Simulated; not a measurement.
# Au: a two-dimensional strain map

Aim: for Au, map the energy over biaxial and axial strain.

This is Au in the hcp structure; at room conditions it is fcc.

Computed with an electronic-structure code (DFT PBEsol, scalar-relativistic, plane waves, PAW, unless a step's input says otherwise).

### Step 1. The system as given

The structure is hexagonal, space group P6_3/mmc (No. 194). Conventional cell: a = 2.900 Å, b = 2.900 Å, c = 4.880 Å, α = 90.00°, β = 90.00°, γ = 120.00°. Around Au (site symmetry -6m2) lie 12 Au at 2.90 to 2.96 Å.

Structure file:

```cif
data_structure
_symmetry_space_group_name_H-M 'P6_3/mmc'
_symmetry_Int_Tables_number 194
_cell_length_a 2.9000
_cell_length_b 2.9000
_cell_length_c 4.8800
_cell_angle_alpha 90.000
_cell_angle_beta 90.000
_cell_angle_gamma 120.000
_cell_volume 35.54
loop_
_atom_site_label
_atom_site_type_symbol
_atom_site_symmetry_multiplicity
_atom_site_Wyckoff_symbol
_atom_site_fract_x
_atom_site_fract_y
_atom_site_fract_z
_atom_site_occupancy
Au1 Au 2 d 0.33333 0.66667 0.75000 1
```

The cell is taken as given, not relaxed at this level.

### Step 2. The reference cell

The reference gives a free energy of -26014.1526 eV, pressure -6.40 GPa, largest force 0.000 eV/Å and gap on the mesh none (metal). It was computed beforehand with the settings of the runs below.

### Step 3. Setting up a two-dimensional strain map

The cell is strained by p along both x and y and by q along z, with fractional coordinates fixed.

### Step 4. Point p = -0.030, q = -0.030

File input.yaml:

```yaml
crystal:
  lattice:
    - [2.8129984581, 0.0, 0.0]
    - [-1.4064992291, 2.4361281255, 0.0]
    - [0.0, 0.0, 4.7336]
  atoms:
    - { symbol: Au, position: [0.3333333333, 0.6666666667, 0.75] }
    - { symbol: Au, position: [0.6666666667, 0.3333333333, 0.25] }
basis:
  ecutwfc: 420
kpoints:
  mp_grid: { grid: [18, 18, 10] }
hamiltonian:
  xc: pbesol
scf:
  occupations: { method: gaussian, width: 0.15 }
output:
  forces: true
  stress: true
  eigenvalues: true
```

Launch:

```bash
$ dft run input.yaml --threads 1 --pin off --max-ram 2560MiB --backend cpu --events-out ev --progress --plain --runs-dir out
```

Standard output, shortened:

```text
Warning: RAYON_NUM_THREADS=1 ignored (pool sized by the plan → 1); use --threads N
[...]
Pseudopotentials: kind: paw
Pseudopotential: Au, paw, valence charge 19, recommended cutoff 420 eV (normal), Au.paw
Functional definition: PBEsol
[...]
Crystal: 2 atoms, lattice volume = 32.439 Å³
Basis set: ecut = 420 eV, 651 PW (Γ), exchange–correlation on 40×40×64 points (8 copies of the dense FFT grid, shifted against one another)
Bands: 23, of which v1, the nominal top of the filled ones, is band 19 counted from 1 (18 counted from 0)
Symmetry: 24 space group operations
Space group: P63/mmc (ITA 194), of the structure as read, at distance tolerance 3.2e-5 Å
k-points: 222 of 3240
[...]
SCF iter   6: F=-26014.136936 eV  HF=-26014.136936 eV  |F-HF|=6.55e-10  |Δ(HF+E_count)|=   9.14e-9  Δρ=4.27e-6  dr2=5.09e-9  ethr=2.63e-10  ⟨swp⟩=4.7  Hψ=17526  notcnv=0
[...]
SCF converged after 6 iterations
Free energy (F): -26014.136936 eV
[...]
E sigma→0 (E₀):  -26014.131990 eV
Entropy (-TS):   -0.009891 eV (-4.946 meV/atom)
Fermi energy:    21.833035 eV
[...]
--- Forces (eV/Å), atoms counted from 1 ---
  atom   1  Au    -0.00000000     0.00000000     0.00000000
  atom   2  Au    -0.00000000    -0.00000000     0.00000000
[...]
--- Stress (GPa, compression-positive) ---
        9.988894      -0.000000       0.000000
       -0.000000       9.988894       0.000000
        0.000000       0.000000       9.092051
  P = ⅓ Tr σ = 9.6899 GPa (96.899 kbar)
--- Band table (eV; the first three rows and the last of 222) ---
[... band rows left out ...]
[...]
```

Wall time 12 s (1 thread of Intel Xeon at 2.50GHz (Skylake/Cascade Lake), shared host); peak memory 0.41 GiB.

### Step 5. p = -0.030, q = 0.000

input.yaml: that of step 4 with these lines changed.

```diff
@@ -4,3 +4,3 @@
     - [-1.4064992291, 2.4361281255, 0.0]
-    - [0.0, 0.0, 4.7336]
+    - [0.0, 0.0, 4.88]
   atoms:
```

Launch:

```bash
$ dft run input.yaml --threads 1 --pin off --max-ram 2560MiB --backend cpu --events-out ev --progress --plain --runs-dir out
```

Standard output, shortened:

```text
[...]
SCF converged after 6 iterations
Free energy (F): -26014.169261 eV
[...]
E sigma→0 (E₀):  -26014.165015 eV
Entropy (-TS):   -0.008493 eV (-4.246 meV/atom)
Fermi energy:    21.002698 eV
[...]
--- Forces (eV/Å), atoms counted from 1 ---
  atom   1  Au    -0.00000000     0.00000000     0.00000000
  atom   2  Au     0.00000000    -0.00000000     0.00000000
[...]
--- Stress (GPa, compression-positive) ---
        4.876157       0.000000       0.000000
       -0.000000       4.876157       0.000000
        0.000000       0.000000       1.546436
  P = ⅓ Tr σ = 3.7662 GPa (37.662 kbar)
--- Band table (eV; the first three rows and the last of 222) ---
  k-point 0: bands = ["-84.5960", "-84.5867", "-36.0708", "-35.9136", "-35.9136", "-35.8892", "-35.8892", "-35.8779", "10.8381", "13.2460", "15.8065", "16.2725", "16.2725", "16.5587", "16.5587", "17.5233", "17.5233", "18.7857", "18.7857", "19.4347", "23.3418", "35.6225", "36.0148"]
[...]
```

Run time: 14 s. Hardware: 1 thread of Intel Xeon at 2.50GHz (Skylake/Cascade Lake), shared host; peak memory 0.42 GiB.

### Step 6. At p = -0.030, q = 0.030

input.yaml: that of step 5 with these lines changed.

```diff
@@ -4,3 +4,3 @@
     - [-1.4064992291, 2.4361281255, 0.0]
-    - [0.0, 0.0, 4.88]
+    - [0.0, 0.0, 5.0264]
   atoms:
```

Launch:

```bash
$ dft run input.yaml --threads 1 --pin off --max-ram 2560MiB --backend cpu --events-out ev --progress --plain --runs-dir out
```

Standard output, shortened:

```text
Warning: RAYON_NUM_THREADS=1 ignored (pool sized by the plan → 1); use --threads N
[...]
[... 3 set-up lines as earlier in the session ...]
[...]
Crystal: 2 atoms, lattice volume = 34.445 Å³
Basis set: ecut = 420 eV, 677 PW (Γ), exchange–correlation on 40×40×72 points (8 copies of the dense FFT grid, shifted against one another)
[...]
Entropy (-TS):   -0.007019 eV (-3.509 meV/atom)
Fermi energy:    20.229617 eV
[...]
--- Forces (eV/Å), atoms counted from 1 ---
  atom   1  Au     0.00000000     0.00000000    -0.00000000
  atom   2  Au    -0.00000000    -0.00000000     0.00000000
[...]
--- Stress (GPa, compression-positive) ---
        1.014175       0.000000      -0.000000
        0.000000       1.014175      -0.000000
       -0.000000      -0.000000      -4.200586
  P = ⅓ Tr σ = -0.7241 GPa (-7.241 kbar)
--- Band table (eV; the first three rows and the last of 222) ---
[... band rows left out ...]
[...]
```

Wall time 14 s (1 thread of Intel Xeon at 2.50GHz (Skylake/Cascade Lake), shared host); peak memory 0.42 GiB.

### Step 7. At p = 0.000, q = -0.030

input.yaml: that of step 6 with these lines changed.

```diff
@@ -2,5 +2,5 @@
   lattice:
-    - [2.8129984581, 0.0, 0.0]
-    - [-1.4064992291, 2.4361281255, 0.0]
-    - [0.0, 0.0, 5.0264]
+    - [2.8999984104, 0.0, 0.0]
+    - [-1.4499992052, 2.5114722944, 0.0]
+    - [0.0, 0.0, 4.7336]
   atoms:
```

Launch:

```bash
$ dft run input.yaml --threads 1 --pin off --max-ram 2560MiB --backend cpu --events-out ev --progress --plain --runs-dir out
```

Standard output, shortened:

```text
[...]
SCF converged after 6 iterations
Free energy (F): -26014.177074 eV
[...]
E sigma→0 (E₀):  -26014.172614 eV
Entropy (-TS):   -0.008920 eV (-4.460 meV/atom)
Fermi energy:    20.049679 eV
[...]
--- Forces (eV/Å), atoms counted from 1 ---
  atom   1  Au    -0.00000000     0.00000000     0.00000000
  atom   2  Au    -0.00000000    -0.00000000    -0.00000000
[...]
--- Stress (GPa, compression-positive) ---
       -2.693085      -0.000000       0.000000
       -0.000000      -2.693085      -0.000000
        0.000000      -0.000000      -0.580471
  P = ⅓ Tr σ = -1.9889 GPa (-19.889 kbar)
--- Band table (eV; the first three rows and the last of 222) ---
  k-point 0: bands = ["-85.3117", "-85.3005", "-36.8247", "-36.6457", "-36.6457", "-36.6149", "-36.6135", "-36.6135", "10.3206", "12.8905", "15.5022", "15.6264", "15.6264", "15.9715", "15.9715", "16.4774", "16.4774", "17.9764", "17.9764", "19.1496", "23.1094", "34.4509", "36.1927"]
[...]
```

It took 14 s on 1 thread of Intel Xeon at 2.50GHz (Skylake/Cascade Lake), shared host; peak memory 0.42 GiB.

### Step 8. Point p = 0.000, q = 0.030

input.yaml: that of step 7 with these lines changed.

```diff
@@ -4,3 +4,3 @@
     - [-1.4499992052, 2.5114722944, 0.0]
-    - [0.0, 0.0, 4.7336]
+    - [0.0, 0.0, 5.0264]
   atoms:
@@ -20 +20,5 @@
   eigenvalues: true
+  write_density: true
+  write_potential: true
+  elf: true
+  volumetric_format: npy
```

Launch:

```bash
$ dft run input.yaml --threads 1 --pin off --max-ram 2560MiB --backend cpu --events-out ev --progress --plain --runs-dir out
```

Standard output, shortened:

```text
[...]
SCF converged after 6 iterations
Free energy (F): -26014.096883 eV
[...]
E sigma→0 (E₀):  -26014.092519 eV
Entropy (-TS):   -0.008729 eV (-4.364 meV/atom)
Fermi energy:    18.544444 eV
[...]
--- Forces (eV/Å), atoms counted from 1 ---
  atom   1  Au     0.00000000    -0.00000000     0.00000000
  atom   2  Au     0.00000000     0.00000000    -0.00000000
[...]
--- Stress (GPa, compression-positive) ---
       -9.398032       0.000000      -0.000000
       -0.000000      -9.398032      -0.000000
       -0.000000      -0.000000     -10.262932
  P = ⅓ Tr σ = -9.6863 GPa (-96.863 kbar)
--- Band table (eV; the first three rows and the last of 222) ---
  k-point 0: bands = ["-86.7087", "-86.7030", "-38.1488", "-38.0470", "-38.0470", "-38.0297", "-38.0297", "-38.0159", "9.3344", "11.6252", "13.9042", "14.3027", "14.3027", "14.5453", "14.5453", "15.3678", "15.3678", "16.4475", "16.4475", "17.4564", "20.5106", "33.2229", "33.4915"]
[...]
```

Run time: 20 s. Hardware: 1 thread of Intel Xeon at 2.50GHz (Skylake/Cascade Lake), shared host; peak memory 0.43 GiB.

Density in a lattice plane of the grid's cell (edges 2.90 and 5.03 Å, at 0.333 of the third edge), which holds Au.

Values in e/Å³, 12 rows by 6 columns:
```
 0.28  0.37  0.28  0.18  0.16  0.18
 0.62  1.05  0.62  0.26  0.17  0.26
 0.90  1.79  0.90  0.31  0.19  0.31
 0.62  1.05  0.62  0.26  0.17  0.26
 0.28  0.37  0.28  0.18  0.16  0.18
 0.18  0.16  0.18  0.24  0.31  0.24
 0.28  0.16  0.28  1.01  2.01  1.01
 0.62  0.24  0.62  4.82  9.03  4.81
 0.90  0.29  0.90  7.62 14.49  7.60
 0.62  0.24  0.62  4.82  9.03  4.81
 0.28  0.16  0.28  1.01  2.01  1.01
 0.18  0.16  0.18  0.24  0.31  0.24
```
Columns run along the first of these edges and rows up along the second, over one cell in 6 and 12 even steps from the bottom left corner. Atoms in the plane (fractional): Au at (0.67, 0.25).

ELF in the same plane.

Ten even steps from '0' (0.16) to '9' (0.75):
```
00000000000000
11211100000000
22332110000001
33443210000011
34443211000012
33443210000011
22332110000001
11211100000000
00000000000000
00000000111000
00000012222211
10000134555432
21001246677654
31001357888765
31012457899865
31001357888765
21001246677654
10000134555432
00000012222211
00000000111000
```
Columns run along the first of these edges and rows up along the second, over one cell in 14 and 20 even steps from the bottom left corner. Atoms in the plane (fractional): Au at (0.67, 0.25).

Both are smooth fields of the valence electrons: close to the nuclei they are not physical.

### Step 9. At p = 0.030, q = -0.030

input.yaml: that of step 8 with these lines changed.

```diff
@@ -2,5 +2,5 @@
   lattice:
-    - [2.8999984104, 0.0, 0.0]
-    - [-1.4499992052, 2.5114722944, 0.0]
-    - [0.0, 0.0, 5.0264]
+    - [2.9869983627, 0.0, 0.0]
+    - [-1.4934991814, 2.5868164632, 0.0]
+    - [0.0, 0.0, 4.7336]
   atoms:
@@ -20,5 +20 @@
   eigenvalues: true
-  write_density: true
-  write_potential: true
-  elf: true
-  volumetric_format: npy
```

Launch:

```bash
$ dft run input.yaml --threads 1 --pin off --max-ram 2560MiB --backend cpu --events-out ev --progress --plain --runs-dir out
```

Standard output, shortened:

```text
[...]
SCF converged after 6 iterations
Free energy (F): -26014.084747 eV
[...]
E sigma→0 (E₀):  -26014.080623 eV
Entropy (-TS):   -0.008248 eV (-4.124 meV/atom)
Fermi energy:    18.470449 eV
[...]
--- Forces (eV/Å), atoms counted from 1 ---
  atom   1  Au     0.00000000    -0.00000000     0.00000000
  atom   2  Au    -0.00000000     0.00000000    -0.00000000
[...]
--- Stress (GPa, compression-positive) ---
      -10.705326       0.000000      -0.000000
       -0.000000     -10.705326      -0.000000
       -0.000000      -0.000000      -7.589170
  P = ⅓ Tr σ = -9.6666 GPa (-96.666 kbar)
--- Band table (eV; the first three rows and the last of 222) ---
  k-point 0: bands = ["-86.6695", "-86.6601", "-38.1728", "-38.0172", "-38.0172", "-37.9918", "-37.9866", "-37.9866", "9.3538", "11.9152", "14.3613", "14.3613", "14.4025", "14.7049", "14.7049", "14.9854", "14.9854", "16.4810", "16.4810", "18.0564", "21.6125", "32.7304", "35.0293"]
[...]
```

Run time: 12 s. Hardware: 1 thread of Intel Xeon at 2.50GHz (Skylake/Cascade Lake), shared host; peak memory 0.43 GiB.

### Step 10. At p = 0.030, q = 0.000

input.yaml: that of step 9 with these lines changed.

```diff
@@ -4,3 +4,3 @@
     - [-1.4934991814, 2.5868164632, 0.0]
-    - [0.0, 0.0, 4.7336]
+    - [0.0, 0.0, 4.88]
   atoms:
```

Launch:

```bash
$ dft run input.yaml --threads 1 --pin off --max-ram 2560MiB --backend cpu --events-out ev --progress --plain --runs-dir out
```

Standard output, shortened:

```text
[...]
SCF converged after 6 iterations
Free energy (F): -26014.014382 eV
[...]
E sigma→0 (E₀):  -26014.010076 eV
Entropy (-TS):   -0.008610 eV (-4.305 meV/atom)
Fermi energy:    17.725180 eV
[...]
--- Forces (eV/Å), atoms counted from 1 ---
  atom   1  Au    -0.00000000    -0.00000000    -0.00000000
  atom   2  Au     0.00000000     0.00000000     0.00000000
[...]
--- Stress (GPa, compression-positive) ---
      -13.430355       0.000000       0.000000
       -0.000000     -13.430355      -0.000000
        0.000000      -0.000000     -12.042186
  P = ⅓ Tr σ = -12.9676 GPa (-129.676 kbar)
--- Band table (eV; the first three rows and the last of 222) ---
  k-point 0: bands = ["-87.3421", "-87.3354", "-38.8149", "-38.6902", "-38.6902", "-38.6701", "-38.6677", "-38.6677", "8.8823", "11.3203", "13.6119", "13.7285", "13.7285", "14.0191", "14.0191", "14.4561", "14.4561", "15.7352", "15.7352", "17.2052", "20.3218", "32.1307", "33.7625"]
[...]
```

It took 14 s on 1 thread of Intel Xeon at 2.50GHz (Skylake/Cascade Lake), shared host; peak memory 0.43 GiB.

### Step 11. Point p = 0.030, q = 0.030

input.yaml: that of step 10 with these lines changed.

```diff
@@ -4,3 +4,3 @@
     - [-1.4934991814, 2.5868164632, 0.0]
-    - [0.0, 0.0, 4.88]
+    - [0.0, 0.0, 5.0264]
   atoms:
```

Launch:

```bash
$ dft run input.yaml --threads 1 --pin off --max-ram 2560MiB --backend cpu --events-out ev --progress --plain --runs-dir out
```

Standard output, shortened:

```text
[...]
SCF converged after 6 iterations
Free energy (F): -26013.918822 eV
[...]
E sigma→0 (E₀):  -26013.914415 eV
Entropy (-TS):   -0.008814 eV (-4.407 meV/atom)
Fermi energy:    17.019001 eV
[...]
--- Forces (eV/Å), atoms counted from 1 ---
  atom   1  Au    -0.00000000    -0.00000000     0.00000000
  atom   2  Au     0.00000000     0.00000000    -0.00000000
[...]
--- Stress (GPa, compression-positive) ---
      -15.597610      -0.000000      -0.000000
       -0.000000     -15.597610      -0.000000
        0.000000      -0.000000     -14.793386
  P = ⅓ Tr σ = -15.3295 GPa (-153.295 kbar)
--- Band table (eV; the first three rows and the last of 222) ---
  k-point 0: bands = ["-87.9764", "-87.9715", "-39.4201", "-39.3276", "-39.3276", "-39.3110", "-39.3110", "-39.3046", "8.4375", "10.7424", "12.8818", "13.1231", "13.1231", "13.3681", "13.3681", "13.9471", "13.9471", "15.0371", "15.0371", "16.4301", "19.1286", "31.5673", "32.4781"]
[...]
```

It took 11 s on 1 thread of Intel Xeon at 2.50GHz (Skylake/Cascade Lake), shared host; peak memory 0.43 GiB.

### Step 12. Point p = -0.030, q = -0.015

input.yaml: that of step 11 with these lines changed.

```diff
@@ -2,5 +2,5 @@
   lattice:
-    - [2.9869983627, 0.0, 0.0]
-    - [-1.4934991814, 2.5868164632, 0.0]
-    - [0.0, 0.0, 5.0264]
+    - [2.8129984581, 0.0, 0.0]
+    - [-1.4064992291, 2.4361281255, 0.0]
+    - [0.0, 0.0, 4.8068]
   atoms:
```

Launch:

```bash
$ dft run input.yaml --threads 1 --pin off --max-ram 2560MiB --backend cpu --events-out ev --progress --plain --runs-dir out
```

Standard output, shortened:

```text
[...]
SCF converged after 6 iterations
Free energy (F): -26014.158969 eV
[...]
E sigma→0 (E₀):  -26014.154123 eV
Entropy (-TS):   -0.009693 eV (-4.847 meV/atom)
Fermi energy:    21.409080 eV
[...]
--- Forces (eV/Å), atoms counted from 1 ---
  atom   1  Au     0.00000000     0.00000000     0.00000000
  atom   2  Au    -0.00000000    -0.00000000     0.00000000
[...]
--- Stress (GPa, compression-positive) ---
        7.253222       0.000000       0.000000
        0.000000       7.253222       0.000000
        0.000000       0.000000       5.086015
  P = ⅓ Tr σ = 6.5308 GPa (65.308 kbar)
--- Band table (eV; the first three rows and the last of 222) ---
  k-point 0: bands = ["-84.2162", "-84.2052", "-35.7134", "-35.5329", "-35.5329", "-35.5043", "-35.5043", "-35.4968", "11.1076", "13.5903", "16.2347", "16.6311", "16.6311", "16.9448", "16.9448", "17.8238", "17.8238", "19.1978", "19.1978", "19.8862", "24.0369", "35.9517", "36.7248"]
[...]
```

Run time: 12 s. Hardware: 1 thread of Intel Xeon at 2.50GHz (Skylake/Cascade Lake), shared host; peak memory 0.41 GiB.

### Step 13. p = -0.030, q = 0.015

input.yaml: that of step 12 with these lines changed.

```diff
@@ -4,3 +4,3 @@
     - [-1.4064992291, 2.4361281255, 0.0]
-    - [0.0, 0.0, 4.8068]
+    - [0.0, 0.0, 4.9532]
   atoms:
```

Launch:

```bash
$ dft run input.yaml --threads 1 --pin off --max-ram 2560MiB --backend cpu --events-out ev --progress --plain --runs-dir out
```

Standard output, shortened:

```text
[...]
SCF converged after 6 iterations
Free energy (F): -26014.169056 eV
[...]
E sigma→0 (E₀):  -26014.165225 eV
Entropy (-TS):   -0.007663 eV (-3.831 meV/atom)
Fermi energy:    20.612761 eV
[...]
--- Forces (eV/Å), atoms counted from 1 ---
  atom   1  Au     0.00000000     0.00000000     0.00000000
  atom   2  Au    -0.00000000    -0.00000000     0.00000000
[...]
--- Stress (GPa, compression-positive) ---
        2.831100      -0.000000       0.000000
       -0.000000       2.831100       0.000000
        0.000000       0.000000      -1.598557
  P = ⅓ Tr σ = 1.3545 GPa (13.545 kbar)
--- Band table (eV; the first three rows and the last of 222) ---
  k-point 0: bands = ["-84.9650", "-84.9571", "-36.4201", "-36.2833", "-36.2833", "-36.2625", "-36.2625", "-36.2483", "10.5759", "12.9071", "15.3946", "15.9229", "15.9229", "16.1839", "16.1839", "17.2273", "17.2273", "18.3862", "18.3862", "19.0029", "22.6717", "35.3036", "35.3042"]
[...]
```

It took 14 s on 1 thread of Intel Xeon at 2.50GHz (Skylake/Cascade Lake), shared host; peak memory 0.42 GiB.

### Step 14. At p = -0.015, q = -0.030

input.yaml: that of step 13 with these lines changed.

```diff
@@ -2,5 +2,5 @@
   lattice:
-    - [2.8129984581, 0.0, 0.0]
-    - [-1.4064992291, 2.4361281255, 0.0]
-    - [0.0, 0.0, 4.9532]
+    - [2.8564984343, 0.0, 0.0]
+    - [-1.4282492171, 2.47380021, 0.0]
+    - [0.0, 0.0, 4.7336]
   atoms:
```

Launch:

```bash
$ dft run input.yaml --threads 1 --pin off --max-ram 2560MiB --backend cpu --events-out ev --progress --plain --runs-dir out
```

Standard output, shortened:

```text
Warning: RAYON_NUM_THREADS=1 ignored (pool sized by the plan → 1); use --threads N
[...]
[... 3 set-up lines as earlier in the session ...]
[...]
Crystal: 2 atoms, lattice volume = 33.450 Å³
Basis set: ecut = 420 eV, 651 PW (Γ), exchange–correlation on 40×40×64 points (8 copies of the dense FFT grid, shifted against one another)
[...]
Entropy (-TS):   -0.009448 eV (-4.724 meV/atom)
Fermi energy:    20.915120 eV
[...]
--- Forces (eV/Å), atoms counted from 1 ---
  atom   1  Au     0.00000000     0.00000000     0.00000000
  atom   2  Au    -0.00000000    -0.00000000     0.00000000
[...]
--- Stress (GPa, compression-positive) ---
        2.958525       0.000000       0.000000
        0.000000       2.958525       0.000000
        0.000000       0.000000       3.830815
  P = ⅓ Tr σ = 3.2493 GPa (32.493 kbar)
--- Band table (eV; the first three rows and the last of 222) ---
[... band rows left out ...]
[...]
```

It took 13 s on 1 thread of Intel Xeon at 2.50GHz (Skylake/Cascade Lake), shared host; peak memory 0.42 GiB.

### Step 15. Point p = -0.015, q = 0.000

input.yaml: that of step 14 with these lines changed.

```diff
@@ -4,3 +4,3 @@
     - [-1.4282492171, 2.47380021, 0.0]
-    - [0.0, 0.0, 4.7336]
+    - [0.0, 0.0, 4.88]
   atoms:
```

Launch:

```bash
$ dft run input.yaml --threads 1 --pin off --max-ram 2560MiB --backend cpu --events-out ev --progress --plain --runs-dir out
```

Standard output, shortened:

```text
Warning: RAYON_NUM_THREADS=1 ignored (pool sized by the plan → 1); use --threads N
[...]
[... 3 set-up lines as earlier in the session ...]
[...]
Crystal: 2 atoms, lattice volume = 34.484 Å³
Basis set: ecut = 420 eV, 677 PW (Γ), exchange–correlation on 40×40×72 points (8 copies of the dense FFT grid, shifted against one another)
[...]
Entropy (-TS):   -0.010099 eV (-5.049 meV/atom)
Fermi energy:    20.111900 eV
[...]
--- Forces (eV/Å), atoms counted from 1 ---
  atom   1  Au     0.00000000     0.00000000     0.00000000
  atom   2  Au    -0.00000000    -0.00000000     0.00000000
[...]
--- Stress (GPa, compression-positive) ---
       -1.468843       0.000000       0.000000
        0.000000      -1.468843       0.000000
        0.000000       0.000000      -2.644326
  P = ⅓ Tr σ = -1.8607 GPa (-18.607 kbar)
--- Band table (eV; the first three rows and the last of 222) ---
[... band rows left out ...]
[...]
```

Wall time 11 s (1 thread of Intel Xeon at 2.50GHz (Skylake/Cascade Lake), shared host); peak memory 0.42 GiB.

(Part 1 of 2 ends here.)
